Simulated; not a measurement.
# C₄H₁₀F₃NZr: single points with varied inputs, part 2 of 2

Gaussian basis; the settings change from run to run. The steps go on from the part before.

**8. PBE-QIDH/def2-TZVPD**

Set apart from the defaults: multiplicity 3, atoms shaken by 0.03 Å, the search for lower states set to full.

The input, in.yaml:

```yaml
crystal:
  periodic: [false, false, false]
  atoms:
    - {symbol: C, position_ang: [0.436437, 0.971384, -0.938069]}
    - {symbol: C, position_ang: [-0.292243, -0.289242, -0.392861]}
    - {symbol: C, position_ang: [0.212145, -1.496575, -1.099027]}
    - {symbol: C, position_ang: [-1.824806, -0.112596, -0.582374]}
    - {symbol: N, position_ang: [-0.029891, -0.372415, 1.001840]}
    - {symbol: Zr, position_ang: [1.146490, 0.731041, 2.176131]}
    - {symbol: F, position_ang: [1.157011, 0.141353, 4.000572]}
    - {symbol: F, position_ang: [0.448070, 2.629238, 2.101993]}
    - {symbol: F, position_ang: [2.943553, 0.831001, 1.517015]}
    - {symbol: H, position_ang: [0.212485, 1.057173, -2.011130]}
    - {symbol: H, position_ang: [0.099235, 1.828730, -0.430749]}
    - {symbol: H, position_ang: [1.497976, 0.833695, -0.819516]}
    - {symbol: H, position_ang: [-0.037363, -1.472521, -2.137072]}
    - {symbol: H, position_ang: [1.231142, -1.689369, -0.933507]}
    - {symbol: H, position_ang: [-0.336417, -2.413694, -0.734525]}
    - {symbol: H, position_ang: [-2.156550, 0.755339, -0.104444]}
    - {symbol: H, position_ang: [-2.338368, -0.974336, -0.154133]}
    - {symbol: H, position_ang: [-2.028309, -0.014523, -1.653587]}
    - {symbol: H, position_ang: [-0.510339, -1.117043, 1.410875]}
basis:
  gaussian: {orbitals: def2-TZVPD}
magnetization: {spin_polarized: true, initial_magnetization: 2}
hamiltonian: {xc: {name: PBE-QIDH}}
scf: {lower_state_search: full}
output: {forces: true}
```

The run is started by

```
> dft run in.yaml --threads 5 --pin off --events-out ev --progress --plain --max-ram 66560MiB --backend cuda --devices 0, --max-vram 37GiB
```

The log of the run, shortened:

```text
Functional definition: PBE-QIDH
  name "PBE-QIDH"
  cite "Brémond, Sancho-García, Pérez-Jiménez & Adamo, J. Chem. Phys. 141, 031101 (2014) doi:10.1063/1.4890314"
  cite "Perdew, Burke & Ernzerhof, Phys. Rev. Lett. 77, 3865 (1996) doi:10.1103/PhysRevLett.77.3865"
[...]
3068 factors; integrals over basis functions are off by at most 1.0e-3 eV
[...]
mean field -15203.06085025 eV, -558.7021812420 hartree, gradient 2.7e-6 eV, S^2 2.008193; 16 other end points of the search recorded, 0 dependent functions left out
8 core orbitals not correlated: weight in the atoms' cores, before any rotation towards them, 1.000 or more for the frozen orbitals, at most 0.000 for the correlated occupied ones
reference -15203.06087509 eV, -558.7021821548 hartree; 33, 31 occupied and 394, 396 virtual orbitals, 3068 factors
second order -58.80231609 eV of doubles, -0.00000000 eV of singles
[...]
Atom 9 at     0.212485     1.057173    -2.011130 Å, force     0.128048     0.080831     0.405455 eV/Å
Atom 10 at     0.099235     1.828730    -0.430749 Å, force    -0.305587     1.244394     0.602386 eV/Å
Atom 11 at     1.497976     0.833695    -0.819516 Å, force     0.475190     0.172958     0.024934 eV/Å
Atom 12 at    -0.037363    -1.472521    -2.137072 Å, force     0.143721     0.362093    -0.739281 eV/Å
Atom 13 at     1.231142    -1.689369    -0.933507 Å, force     1.443631     0.020741     0.008973 eV/Å
Atom 14 at    -0.336417    -2.413694    -0.734525 Å, force     0.518217     0.822524    -0.167189 eV/Å
Atom 15 at    -2.156550     0.755339    -0.104444 Å, force    -0.484457     1.384395     0.786595 eV/Å
Atom 16 at    -2.338368    -0.974336    -0.154133 Å, force    -0.137633     0.027982    -0.243032 eV/Å
Atom 17 at    -2.028309    -0.014523    -1.653587 Å, force    -0.011636    -0.211920     0.270937 eV/Å
Atom 18 at    -0.510339    -1.117043     1.410875 Å, force    -1.272066    -1.936869     0.529667 eV/Å
Dipole moment:    -0.992596    -1.084468    -1.340775 e Å
```

Wall time 2.2 min (1 × H100 (card shared with other runs) with 5 threads of AMD EPYC 7R13, shared host); peak host memory 4.2 GiB.

Largest force 6.610 eV/Å, dipole 9.56 D, ⟨S²⟩ 2.008.

**9. B2PLYP/def2-SVPD**

This run has multiplicity 3, high accuracy.

The input, in.yaml:

```yaml
crystal:
  periodic: [false, false, false]
  atoms:
    - {symbol: C, position_ang: [0.426247, 0.958474, -0.939679]}
    - {symbol: C, position_ang: [-0.296733, -0.269846, -0.395997]}
    - {symbol: C, position_ang: [0.192667, -1.520118, -1.121423]}
    - {symbol: C, position_ang: [-1.802409, -0.108498, -0.585556]}
    - {symbol: N, position_ang: [0.011666, -0.375756, 1.030896]}
    - {symbol: Zr, position_ang: [1.163602, 0.827368, 2.157857]}
    - {symbol: F, position_ang: [1.121746, 0.095927, 3.915590]}
    - {symbol: F, position_ang: [0.469580, 2.611402, 2.114267]}
    - {symbol: F, position_ang: [2.941552, 0.869686, 1.448354]}
    - {symbol: H, position_ang: [0.228666, 1.083913, -2.005491]}
    - {symbol: H, position_ang: [0.086065, 1.871688, -0.439358]}
    - {symbol: H, position_ang: [1.511167, 0.863516, -0.822012]}
    - {symbol: H, position_ang: [-0.024168, -1.462744, -2.191221]}
    - {symbol: H, position_ang: [1.270156, -1.640826, -0.991323]}
    - {symbol: H, position_ang: [-0.300715, -2.412528, -0.726425]}
    - {symbol: H, position_ang: [-2.159231, 0.785723, -0.070260]}
    - {symbol: H, position_ang: [-2.336653, -0.972046, -0.179690]}
    - {symbol: H, position_ang: [-2.057322, -0.024233, -1.645138]}
    - {symbol: H, position_ang: [-0.445894, -1.181093, 1.446610]}
basis:
  gaussian: {orbitals: def2-SVPD}
magnetization: {spin_polarized: true, initial_magnetization: 2}
hamiltonian: {xc: {name: B2PLYP}}
accuracy: high
output: {forces: true}
```

Same command.

The log of the run, shortened:

```text
Functional definition: B2PLYP
  name "B2PLYP"
  cite "Grimme, J. Chem. Phys. 124, 034108 (2006) doi:10.1063/1.2148954"
  cite "Becke, Phys. Rev. A 38, 3098 (1988) doi:10.1103/PhysRevA.38.3098"
  cite "Lee, Yang & Parr, Phys. Rev. B 37, 785 (1988) doi:10.1103/PhysRevB.37.785"
[...]
5821 factors; integrals over basis functions are off by at most 5.5e-9 eV
[...]
mean field -15196.71692704 eV, -558.4690463642 hartree, gradient 7.1e-8 eV, S^2 2.006199; 4 other end points of the search recorded, 0 dependent functions left out
8 core orbitals not correlated: weight in the atoms' cores, before any rotation towards them, 1.000 or more for the frozen orbitals, at most 0.000 for the correlated occupied ones
reference -15196.71696576 eV, -558.4690477871 hartree; 33, 31 occupied and 242, 244 virtual orbitals, 5821 factors
second order -53.59794893 eV of doubles, -0.00000000 eV of singles
[...]
Atom 9 at     0.228666     1.083913    -2.005491 Å, force    -0.118168    -0.081374    -0.226285 eV/Å
Atom 10 at     0.086065     1.871688    -0.439358 Å, force     0.040609     0.079508     0.071894 eV/Å
Atom 11 at     1.511167     0.863516    -0.822012 Å, force     0.085706     0.048180     0.059839 eV/Å
Atom 12 at    -0.024168    -1.462744    -2.191221 Å, force    -0.068168     0.166765    -0.090872 eV/Å
Atom 13 at     1.270156    -1.640826    -0.991323 Å, force     0.199016    -0.028044    -0.026873 eV/Å
Atom 14 at    -0.300715    -2.412528    -0.726425 Å, force    -0.079733    -0.200700     0.038009 eV/Å
Atom 15 at    -2.159231     0.785723    -0.070260 Å, force    -0.088280     0.175388     0.050440 eV/Å
Atom 16 at    -2.336653    -0.972046    -0.179690 Å, force    -0.144861    -0.154045     0.056178 eV/Å
Atom 17 at    -2.057322    -0.024233    -1.645138 Å, force     0.138339     0.021336    -0.146141 eV/Å
Atom 18 at    -0.445894    -1.181093     1.446610 Å, force    -0.740311    -1.039216    -0.022172 eV/Å
Dipole moment:    -0.906526    -0.837681    -1.173217 e Å
```

Wall time 38 s (1 × H100 (card shared with other runs) with 5 threads of AMD EPYC 7R13, shared host); peak host memory 4.7 GiB.

Largest force 4.458 eV/Å, dipole 8.18 D, ⟨S²⟩ 2.006.

**10. PBE0/def2-SVPD**

This run has coordinates scaled by 1.12, D4 dispersion.

The input, in.yaml:

```yaml
crystal:
  periodic: [false, false, false]
  atoms:
    - {symbol: C, position_ang: [0.477397, 1.073491, -1.052441]}
    - {symbol: C, position_ang: [-0.332341, -0.302227, -0.443517]}
    - {symbol: C, position_ang: [0.215787, -1.702532, -1.255994]}
    - {symbol: C, position_ang: [-2.018698, -0.121517, -0.655823]}
    - {symbol: N, position_ang: [0.013066, -0.420847, 1.154603]}
    - {symbol: Zr, position_ang: [1.303234, 0.926652, 2.416800]}
    - {symbol: F, position_ang: [1.256356, 0.107438, 4.385461]}
    - {symbol: F, position_ang: [0.525930, 2.924771, 2.367979]}
    - {symbol: F, position_ang: [3.294538, 0.974048, 1.622157]}
    - {symbol: H, position_ang: [0.256106, 1.213983, -2.246150]}
    - {symbol: H, position_ang: [0.096393, 2.096290, -0.492081]}
    - {symbol: H, position_ang: [1.692507, 0.967138, -0.920654]}
    - {symbol: H, position_ang: [-0.027068, -1.638273, -2.454168]}
    - {symbol: H, position_ang: [1.422574, -1.837725, -1.110282]}
    - {symbol: H, position_ang: [-0.336801, -2.702031, -0.813597]}
    - {symbol: H, position_ang: [-2.418339, 0.880009, -0.078691]}
    - {symbol: H, position_ang: [-2.617052, -1.088692, -0.201252]}
    - {symbol: H, position_ang: [-2.304201, -0.027141, -1.842555]}
    - {symbol: H, position_ang: [-0.499401, -1.322824, 1.620203]}
basis:
  gaussian: {orbitals: def2-SVPD}
hamiltonian: {xc: {name: PBE0}, dispersion: d4}
output: {forces: true}
```

Launched as before.

The log of the run, shortened:

```text
Functional definition: PBE0
  name "PBE0"
  cite "Adamo & Barone, J. Chem. Phys. 110, 6158 (1999) doi:10.1063/1.478522"
  cite "Perdew, Burke & Ernzerhof, Phys. Rev. Lett. 77, 3865 (1996) doi:10.1103/PhysRevLett.77.3865"
  parent pbe
[...]
2402 factors; their error is unknown
[...]
mean field -15210.27294466 eV, -558.9672208229 hartree, gradient 2.5e-5 eV, S^2 0.000000; 0 other end points of the search recorded, 0 dependent functions left out
[...]
reference -15210.27300101 eV, -558.9672228939 hartree; 40, 40 occupied and 243, 243 virtual orbitals, 2402 factors
Total energy: -15210.64949793 eV, -558.9810589002 hartree
Atom 0 at     0.477397     1.073491    -1.052441 Å, force    -0.064220    -0.129346     0.103185 eV/Å
Atom 1 at    -0.332341    -0.302227    -0.443517 Å, force     0.088935     0.110476     0.041853 eV/Å
[...]
Atom 9 at     0.256106     1.213983    -2.246150 Å, force     0.467007    -0.470142     2.976165 eV/Å
Atom 10 at     0.096393     2.096290    -0.492081 Å, force     0.875290    -2.564813    -1.282678 eV/Å
Atom 11 at     1.692507     0.967138    -0.920654 Å, force    -2.983592     0.165189    -0.246704 eV/Å
Atom 12 at    -0.027068    -1.638273    -2.454168 Å, force     0.537628    -0.024182     2.991285 eV/Å
Atom 13 at     1.422574    -1.837725    -1.110282 Å, force    -3.009578     0.429919    -0.304222 eV/Å
Atom 14 at    -0.336801    -2.702031    -0.813597 Å, force     1.313935     2.534647    -1.032189 eV/Å
Atom 15 at    -2.418339     0.880009    -0.078691 Å, force     1.100468    -2.478203    -1.407895 eV/Å
Atom 16 at    -2.617052    -1.088692    -0.201252 Å, force     1.572509     2.352187    -1.100778 eV/Å
Atom 17 at    -2.304201    -0.027141    -1.842555 Å, force     0.854329    -0.247717     2.906208 eV/Å
Atom 18 at    -0.499401    -1.322824     1.620203 Å, force     1.610844     2.878261    -1.576978 eV/Å
Dipole moment:    -0.491133    -0.468962    -0.597381 e Å
```

Run time: 7.5 s. Hardware: 1 × H100 (card shared with other runs) with 5 threads of AMD EPYC 7R13, shared host.

Largest force 3.864 eV/Å, dipole 4.34 D.

**11. All runs side by side**

```csv
level,charge,multiplicity,geometry,functions,energy (eV),time
wB97/def2-TZVPP,0,1,shaken,444,-15243.779,22 s
wB97X/def2-mTZVPP,0,3,relaxed,255,-15238.005,2.6 min
PBEsol/x2c-TZVPPall,0,1,scaled,467,-111762.054,11 s
PBE0/STO-3G,0,1,relaxed,77,-109126.558,3.5 s
wB97X/STO-3G,0,3,shaken,77,-109119.288,92 s
PBE0-DH/def2-SVPD,0,1,relaxed,283,-15214.176,11 s
PBE-QIDH/def2-TZVPD,0,3,shaken,435,-15222.662,2.2 min
B2PLYP/def2-SVPD,0,3,relaxed,283,-15211.188,38 s
PBE0/def2-SVPD,0,1,scaled,283,-15210.649,7.5 s
```

**12. Summary of results**

What follows sums up all 2 parts.

| quantity | value |
| --- | --- |
| runs | 9 |
| quickest | PBE0/STO-3G, 3.5 s |
| slowest | wB97X/def2-mTZVPP, 2.6 min |
| spread of total energies, same state and geometry | 93912.4 eV |

**Reading.** wB97X/def2-mTZVPP took 44 times as long as PBE0/STO-3G. The jobs differ in tasks and options as well as level. The totals spread over 93912 eV; they can't be compared across methods or bases.
